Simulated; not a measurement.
# ZrB (Fm-3m): a series of runs

One crystal, ZrB, is run at these levels: PBE; tasks: band structure, single point, equation of state.

Program: an electronic-structure code. These are calculated values, not measurements. Logs are shortened: lines on timing, memory, paths and dates and some standing lists are left out, and cuts for length are marked.

## (1) The structure

Symmetry: Fm-3m, No. 225, cubic system. Conventional cell: a = 4.650 Å, b = 4.650 Å, c = 4.650 Å, α = 90.00°, β = 90.00°, γ = 90.00°. Zr (site symmetry m-3m) is surrounded by 6 B at 2.33 Å. Around B (site symmetry m-3m) lie 6 Zr at 2.33 Å.

## (2) Band structure, PBE

File input.yaml:

```yaml
crystal:
  lattice:
    - [0.0, 2.325, 2.325]
    - [2.325, 0.0, 2.325]
    - [2.325, 2.325, 0.0]
  atoms:
    - { symbol: Zr, position: [0.0, 0.0, 0.0] }
    - { symbol: B, position: [0.5, 0.5, 0.5] }
hamiltonian:
  xc: pbe
  pseudopotentials: { kind: paw }
kpoints:
  mp_grid: { grid: [10, 10, 10] }
  band_path:
    path:
      - [[0.0, 0.0, 0.0], [0.5, 0.0, 0.5], [0.5, 0.25, 0.75], [0.375, 0.375, 0.75], [0.0, 0.0, 0.0], [0.5, 0.5, 0.5], [0.625, 0.25, 0.625], [0.5, 0.25, 0.75], [0.5, 0.5, 0.5], [0.375, 0.375, 0.75]]
      - [[0.625, 0.25, 0.625], [0.5, 0.0, 0.5]]
    npoints: 14
scf:
  occupations: { method: fermi_dirac, width: 0.05 }
  n_extra_bands: 6
output:
  forces: true
  stress: true
  eigenvalues: true
  fatbands: true
```

Potentials or basis: built-in PAW.

The run is started by

```sh
dft run input.yaml --threads 2 --pin off --max-ram 5632MiB --backend cpu --events-out ev --progress --plain --runs-dir out
```

Log:

```text
Warning: RAYON_NUM_THREADS=2 ignored (pool sized by the plan → 2); use --threads N
scf.n_extra_bands = 6 over 8 filled bands (N_el = 15.0): the run solves 14 bands
Engine: dft, x86_64-unknown-linux-gnu
Pseudopotentials: kind: paw
Pseudopotential: Zr, paw, valence charge 12, recommended cutoff 420 eV (normal), Zr.paw
Pseudopotential: B, paw, valence charge 3, recommended cutoff 420 eV (normal), B.paw
Functional definition: PBE
  parameter kappa = 0.804
  parameter beta = 0.06672455060314922
  exchange = pbe_x(kappa = kappa, mu = beta*pi^2/3)
  correlation = pbe_c(beta = beta)
Crystal: 2 atoms, lattice volume = 25.136 Å³
Basis set: ecut = 420 eV, 531 PW (Γ), exchange–correlation on 48×48×48 points (8 copies of the dense FFT grid, shifted against one another)
Bands: 14, of which v1, the nominal top of the filled ones, is band 8 counted from 1 (7 counted from 0)
Symmetry: 48 space group operations
Space group: Fm-3m (ITA 225), of the structure as read, at distance tolerance 2.9e-5 Å
k-points: 47 of 1000
Non-local potential: Zr, projectors of the file, l = 0: 3, l = 1: 2, l = 2: 2, l = 3: 2
Non-local potential: B, projectors of the file, l = 0: 2, l = 1: 2, l = 2: 1
PAW form: soft (Blöchl's): semilocal exchange-correlation on the pseudo side does not see the compensation charge
PAW one-centre angular grid: Zr, 590 points (default); XC on 64 Gauss nodes
PAW one-centre angular grid: B, 110 points (default); XC on 64 Gauss nodes
Initial density: superposition of atomic densities (neutral atoms: chi_scale 0, normalization atom), corrected by the library's trained network
Initial wavefunctions: pseudopotential atomic-orbital guess
Functional: x = pbe(κ = 0.804, μ = 0.2195149727645171), c = pbe(β = 0.06672455060314922)
SCF iter   1: F=—  HF=-4340.124157 eV  |F-HF|=—  |Δ(HF+E_count)|=         —  Δρ=3.36e-3  dr2=2.68e-3  ethr=1.77e-3  ⟨swp⟩=5.1  Hψ=3240  notcnv=0  defer=2
preconditioner: auto → none  [metal: Δε(μ)=0.072 eV  Ē_g=20.388 eV  σ=0.050 eV  W_gap=0.34  n_scr=8 (ndim 8)  ℏωp=26.7 eV  f_vac=0.000  D(μ)=1.05/eV (n_scr^D=14)  sad-step TF]
SCF iter   2: F=—  HF=-4340.123709 eV  |F-HF|=—  |Δ(HF+E_count)|=   4.48e-4  Δρ=2.15e-3  dr2=1.08e-3  ethr=1.79e-5  ⟨swp⟩=1.8  Hψ=1141  notcnv=0  defer=23
SCF iter   3: F=—  HF=-4340.123519 eV  |F-HF|=—  |Δ(HF+E_count)|=   1.90e-4  Δρ=2.97e-4  dr2=2.20e-5  ethr=7.22e-6  ⟨swp⟩=2.0  Hψ=836  notcnv=0  defer=23
SCF iter   4: F=—  HF=-4340.123516 eV  |F-HF|=—  |Δ(HF+E_count)|=   2.29e-6  Δρ=9.94e-5  dr2=1.74e-6  ethr=1.47e-7  ⟨swp⟩=2.1  Hψ=878  notcnv=0  defer=23
iter 5 did not close the SCF: its close was put off for the readings that it lacked (scf_convergence_deferred on its scf_iter line)
SCF iter   5: F=-4340.123516 eV  HF=-4340.123516 eV  |F-HF|=6.99e-9  |Δ(HF+E_count)|=   3.94e-7  Δρ=8.78e-6  dr2=1.11e-8  ethr=1.16e-8  ⟨swp⟩=2.1  Hψ=718  notcnv=0  defer=23
SCF iter   6: F=-4340.123516 eV  HF=-4340.123516 eV  |F-HF|=4.27e-11  |Δ(HF+E_count)|=   4.80e-9  Δρ=1.10e-6  dr2=8.06e-11  ethr=7.42e-11  ⟨swp⟩=5.1  Hψ=2692  notcnv=0
SCF 1 converged in 6 iterations: F = -4340.123516 eV  dr2 = 8.06e-11
NSCF: frozen V_eff on 142 k-points
SCF converged after 6 iterations
Free energy (F): -4340.123516 eV
Harris-Foulkes:  -4340.123516 eV  (|F-HF|=4.27e-11)
Internal energy: -4340.114844 eV  (E = F + TS)
E sigma→0 (E₀):  -4340.119180 eV
Entropy (-TS):   -0.008672 eV (-4.336 meV/atom)
Fermi energy:    14.552691 eV
--- Per-component energies (eV) ---
  E_band       = -41.897236
  E_kinetic    = 388.634250
  E_local      = -561.349123  (includes V_loc(G=0)·N_el)
  E_nonlocal   = 92.661134
  E_hartree    = 177.357411
  E_xc         = -196.888599
  E_vxc        = -233.209609  (∫ρ·V_xc dr)
  E_paw        = -3032.903412  (= ΣΔE_a)
  E_vpaw       = -83.348631  (= ΣTr[D̂ρ^β])
  E_aug_tail   = 0.000018  (compensation charges beyond the density's cutoff)
  E_ewald      = -1207.626524
  E_smearing   = -0.008672  (= −TS)
  E_closure    = -0.000000  (closes the sum)
  Σ components = -4340.123516   (vs F -4340.123516, Δ=0.00e0)
--- Forces (eV/Å), atoms counted from 1 ---
  atom   1  Zr    -0.00000000     0.00000000    -0.00000000
  atom   2  B      0.00000000     0.00000000    -0.00000000
  max |Σ_I F_I| component: 3.19e-30 eV/Å
--- Stress (GPa, compression-positive) ---
       34.606149       0.000000      -0.000000
        0.000000      34.606149      -0.000000
        0.000000       0.000000      34.606149
  P = ⅓ Tr σ = 34.6061 GPa (346.061 kbar)
--- Band table (eV; the first three rows and the last of 47) ---
  k-point 0: bands = ["-32.2009", "-9.9478", "-9.9478", "-9.9478", "6.2301", "16.4850", "16.4850", "16.4850", "18.2621", "18.2621", "18.3695", "18.3695", "18.3695", "25.6890"]
  k-point 1: bands = ["-32.1895", "-10.0462", "-9.9569", "-9.9569", "6.5026", "15.7144", "16.1807", "16.1807", "17.1574", "17.1574", "18.7450", "20.3159", "20.3159", "26.3493"]
  k-point 2: bands = ["-32.1596", "-10.2958", "-9.9805", "-9.9805", "7.2522", "14.3642", "14.9637", "14.9637", "17.6728", "17.6728", "19.2193", "22.5669", "22.5669", "27.7187"]
  k-point 46: bands = ["-32.0395", "-10.6296", "-10.4669", "-10.2905", "8.9276", "13.4775", "13.7461", "13.8673", "18.9872", "20.4623", "21.5077", "22.7171", "24.7631", "29.6764"]
```

Wall time 1.1 s (2 threads of Intel Xeon Platinum 8488C (Sapphire Rapids), shared host); peak memory 0.36 GiB.

Results:

```yaml
Free_energy: -4340.1235 eV
Pressure: 34.6 GPa
Band_gap_on_the_k_mesh: none (metal or under the smearing width)
```

Levels at the corners of the path, in eV from the Fermi level:
```tsv
point	band 6	band 7	band 8	band 9	band 10	band 11
Γ	1.93	1.93	1.93	3.71	3.71	3.82
X	-1.11	-0.29	2.55	2.55	5.48	6.94
W	-0.96	-0.96	-0.96	5.20	5.20	6.96
K	-1.73	-0.71	0.28	3.22	6.06	7.29
Γ	1.93	1.93	1.93	3.71	3.71	3.82
L	-3.61	-1.41	-1.41	5.78	5.78	7.38
U	-1.73	-0.71	0.28	3.22	6.06	7.29
W	-0.96	-0.96	-0.96	5.20	5.20	6.96
L	-3.61	-1.41	-1.41	5.78	5.78	7.38
K	-1.73	-0.71	0.28	3.22	6.06	7.29
U	-1.73	-0.71	0.28	3.22	6.06	7.29
X	-1.11	-0.29	2.55	2.55	5.48	6.94
```

Caveat: the pressure on the cell as given is tens of GPa.

## (3) Single point, PBE, 11.81 Å³/atom (volume scaled by 0.94)

File input.yaml:

```yaml
crystal:
  lattice:
    - [0.0, 2.2775377028, 2.2775377028]
    - [2.2775377028, 0.0, 2.2775377028]
    - [2.2775377028, 2.2775377028, 0.0]
  atoms:
    - { symbol: Zr, position: [0.0, 0.0, 0.0] }
    - { symbol: B, position: [0.5, 0.5, 0.5] }
hamiltonian:
  xc: pbe
  pseudopotentials: { kind: paw }
kpoints:
  mp_grid: { grid: [10, 10, 10] }
scf:
  occupations: { method: fermi_dirac, width: 0.05 }
output:
  forces: true
  stress: true
  eigenvalues: true
```

Potentials or basis: built-in PAW.

The run is started by

```sh
dft run input.yaml --threads 2 --pin off --max-ram 5632MiB --backend cpu --events-out ev --progress --plain --runs-dir out
```

Log:

```text
Warning: RAYON_NUM_THREADS=2 ignored (pool sized by the plan → 2); use --threads N
[... 9 set-up lines as earlier in the session ...]
Crystal: 2 atoms, lattice volume = 23.628 Å³
Basis set: ecut = 420 eV, 459 PW (Γ), exchange–correlation on 48×48×48 points (8 copies of the dense FFT grid, shifted against one another)
Bands: 12, of which v1, the nominal top of the filled ones, is band 8 counted from 1 (7 counted from 0)
[... 2 set-up lines as earlier in the session ...]
k-points: 47 of 1000
[... 3 set-up lines as earlier in the session ...]
[... 29 lines left out ...]
  E_paw        = -3033.210413  (= ΣΔE_a)
  E_vpaw       = -83.699944  (= ΣTr[D̂ρ^β])
  E_aug_tail   = 0.000022  (compensation charges beyond the density's cutoff)
  E_ewald      = -1232.792618
  E_smearing   = -0.007505  (= −TS)
  E_closure    = 0.000000  (closes the sum)
  Σ components = -4339.710371   (vs F -4339.710371, Δ=0.00e0)
--- Forces (eV/Å), atoms counted from 1 ---
  atom   1  Zr    -0.00000000     0.00000000    -0.00000000
  atom   2  B      0.00000000    -0.00000000     0.00000000
  max |Σ_I F_I| component: 7.56e-31 eV/Å
--- Stress (GPa, compression-positive) ---
       53.968162      -0.000000       0.000000
        0.000000      53.968162      -0.000000
       -0.000000      -0.000000      53.968162
  P = ⅓ Tr σ = 53.9682 GPa (539.682 kbar)
--- Band table (eV; the first three rows and the last of 47) ---
  k-point 0: bands = ["-30.9239", "-8.6142", "-8.6142", "-8.6142", "7.1776", "17.5605", "17.5605", "17.5605", "19.5053", "19.5053", "19.5441", "19.5441"]
  k-point 1: bands = ["-30.9090", "-8.7371", "-8.6251", "-8.6251", "7.4741", "16.7580", "17.2505", "17.2505", "18.2877", "18.2877", "19.9506", "21.6493"]
  k-point 2: bands = ["-30.8698", "-9.0471", "-8.6535", "-8.6535", "8.2785", "15.3821", "15.9674", "15.9674", "18.8397", "18.8397", "20.4635", "24.0494"]
  k-point 46: bands = ["-30.7117", "-9.4565", "-9.2555", "-9.0371", "9.8777", "14.5018", "14.8758", "14.8944", "20.2731", "21.8541", "23.0382", "24.3710"]
```

Wall time 0.49 s (2 threads of Intel Xeon Platinum 8488C (Sapphire Rapids), shared host); peak memory 0.36 GiB.

What came out:

```yaml
Free_energy: -4339.7104 eV
Pressure: 54.0 GPa
Band_gap_on_the_k_mesh: none (metal or under the smearing width)
```

## (4) Single point, PBE, 12.07 Å³/atom (volume scaled by 0.96)

input.yaml, as its differences from that of step 3:

```diff
@@ -2,5 +2,5 @@
   lattice:
-    - [0.0, 2.2775377028, 2.2775377028]
-    - [2.2775377028, 0.0, 2.2775377028]
-    - [2.2775377028, 2.2775377028, 0.0]
+    - [0.0, 2.2935772291, 2.2935772291]
+    - [2.2935772291, 0.0, 2.2935772291]
+    - [2.2935772291, 2.2935772291, 0.0]
   atoms:
```

The run is started by

```sh
dft run input.yaml --threads 2 --pin off --max-ram 5632MiB --backend cpu --events-out ev --progress --plain --runs-dir out
```

It took 0.47 s on 2 threads of Intel Xeon Platinum 8488C (Sapphire Rapids), shared host; peak memory 0.35 GiB.

Results (log left out):

```yaml
Free_energy: -4339.8686 eV
Pressure: 47.0 GPa
Band_gap_on_the_k_mesh: none (metal or under the smearing width)
```

## (5) Single point, PBE, 12.32 Å³/atom (volume scaled by 0.98)

input.yaml, as its differences from that of step 4:

```diff
@@ -2,5 +2,5 @@
   lattice:
-    - [0.0, 2.2935772291, 2.2935772291]
-    - [2.2935772291, 0.0, 2.2935772291]
-    - [2.2935772291, 2.2935772291, 0.0]
+    - [0.0, 2.309395503, 2.309395503]
+    - [2.309395503, 0.0, 2.309395503]
+    - [2.309395503, 2.309395503, 0.0]
   atoms:
@@ -19 +19,5 @@
   eigenvalues: true
+  write_density: true
+  write_potential: true
+  elf: true
+  volumetric_format: npy
```

The run is started by

```sh
dft run input.yaml --threads 2 --pin off --max-ram 5632MiB --backend cpu --events-out ev --progress --plain --runs-dir out
```

It took 0.61 s on 2 threads of Intel Xeon Platinum 8488C (Sapphire Rapids), shared host; peak memory 0.36 GiB.

The run converged. Its results:

- Free energy: -4340.0058 eV
- Pressure: 40.5 GPa
- Band gap on the k mesh: none (metal or under the smearing width)

## (6) Single point, PBE, 12.57 Å³/atom

File input.yaml:

```yaml
crystal:
  lattice:
    - [0.0, 2.325, 2.325]
    - [2.325, 0.0, 2.325]
    - [2.325, 2.325, 0.0]
  atoms:
    - { symbol: Zr, position: [0.0, 0.0, 0.0] }
    - { symbol: B, position: [0.5, 0.5, 0.5] }
hamiltonian:
  xc: pbe
  pseudopotentials: { kind: paw }
kpoints:
  mp_grid: { grid: [10, 10, 10] }
scf:
  occupations: { method: fermi_dirac, width: 0.05 }
output:
  forces: true
  stress: true
  eigenvalues: true
```

Potentials or basis: built-in PAW.

The run is started by

```sh
dft run input.yaml --threads 2 --pin off --max-ram 5632MiB --backend cpu --events-out ev --progress --plain --runs-dir out
```

Run time: 0.5 s. Hardware: 2 threads of Intel Xeon Platinum 8488C (Sapphire Rapids), shared host; peak memory 0.35 GiB.

The run converged. Its results:

```yaml
Free_energy: -4340.1235 eV
Pressure: 34.6 GPa
Band_gap_on_the_k_mesh: none (metal or under the smearing width)
```

## (7) Single point, PBE, 12.82 Å³/atom (volume scaled by 1.02)

input.yaml, as its differences from that of step 6:

```diff
@@ -2,5 +2,5 @@
   lattice:
-    - [0.0, 2.325, 2.325]
-    - [2.325, 0.0, 2.325]
-    - [2.325, 2.325, 0.0]
+    - [0.0, 2.3403977997, 2.3403977997]
+    - [2.3403977997, 0.0, 2.3403977997]
+    - [2.3403977997, 2.3403977997, 0.0]
   atoms:
```

The run is started by

```sh
dft run input.yaml --threads 2 --pin off --max-ram 5632MiB --backend cpu --events-out ev --progress --plain --runs-dir out
```

Run time: 0.53 s. Hardware: 2 threads of Intel Xeon Platinum 8488C (Sapphire Rapids), shared host; peak memory 0.35 GiB.

Results (log left out):

- Free energy: -4340.2235 eV
- Pressure: 29.2 GPa
- Band gap on the k mesh: none (metal or under the smearing width)

## (8) Single point, PBE, 13.07 Å³/atom (volume scaled by 1.04)

input.yaml, as its differences from that of step 7:

```diff
@@ -2,5 +2,5 @@
   lattice:
-    - [0.0, 2.3403977997, 2.3403977997]
-    - [2.3403977997, 0.0, 2.3403977997]
-    - [2.3403977997, 2.3403977997, 0.0]
+    - [0.0, 2.3555956139, 2.3555956139]
+    - [2.3555956139, 0.0, 2.3555956139]
+    - [2.3555956139, 2.3555956139, 0.0]
   atoms:
```

The run is started by

```sh
dft run input.yaml --threads 2 --pin off --max-ram 5632MiB --backend cpu --events-out ev --progress --plain --runs-dir out
```

It took 0.51 s on 2 threads of Intel Xeon Platinum 8488C (Sapphire Rapids), shared host; peak memory 0.35 GiB.

Results (log left out):

```yaml
Free_energy: -4340.3071 eV
Pressure: 24.2 GPa
Band_gap_on_the_k_mesh: none (metal or under the smearing width)
```

## (9) Single point, PBE, 13.32 Å³/atom (volume scaled by 1.06)

input.yaml, as its differences from that of step 8:

```diff
@@ -2,5 +2,5 @@
   lattice:
-    - [0.0, 2.3555956139, 2.3555956139]
-    - [2.3555956139, 0.0, 2.3555956139]
-    - [2.3555956139, 2.3555956139, 0.0]
+    - [0.0, 2.3705998121, 2.3705998121]
+    - [2.3705998121, 0.0, 2.3705998121]
+    - [2.3705998121, 2.3705998121, 0.0]
   atoms:
```

Potentials or basis: built-in PAW.

The run is started by

```sh
dft run input.yaml --threads 2 --pin off --max-ram 5632MiB --backend cpu --events-out ev --progress --plain --runs-dir out
```

Run time: 0.51 s. Hardware: 2 threads of Intel Xeon Platinum 8488C (Sapphire Rapids), shared host; peak memory 0.36 GiB.

The run converged. Its results:

| Property | Result |
| --- | --- |
| Free energy | -4340.3757 eV |
| Pressure | 19.6 GPa |
| Band gap on the k mesh | none (metal or under the smearing width) |

## (10) Equation of state, PBE

This step only gathers the single runs of the series.

What came out:

* Equilibrium volume: outside the volumes run

Energy against volume, from the lowest point:
```
volume (Å³/atom)  energy (meV/atom)
          11.814             332.67
          12.065             253.54
          12.317             184.97
          12.568             126.10
          12.819              76.12
          13.071              34.32
          13.322               0.00
```
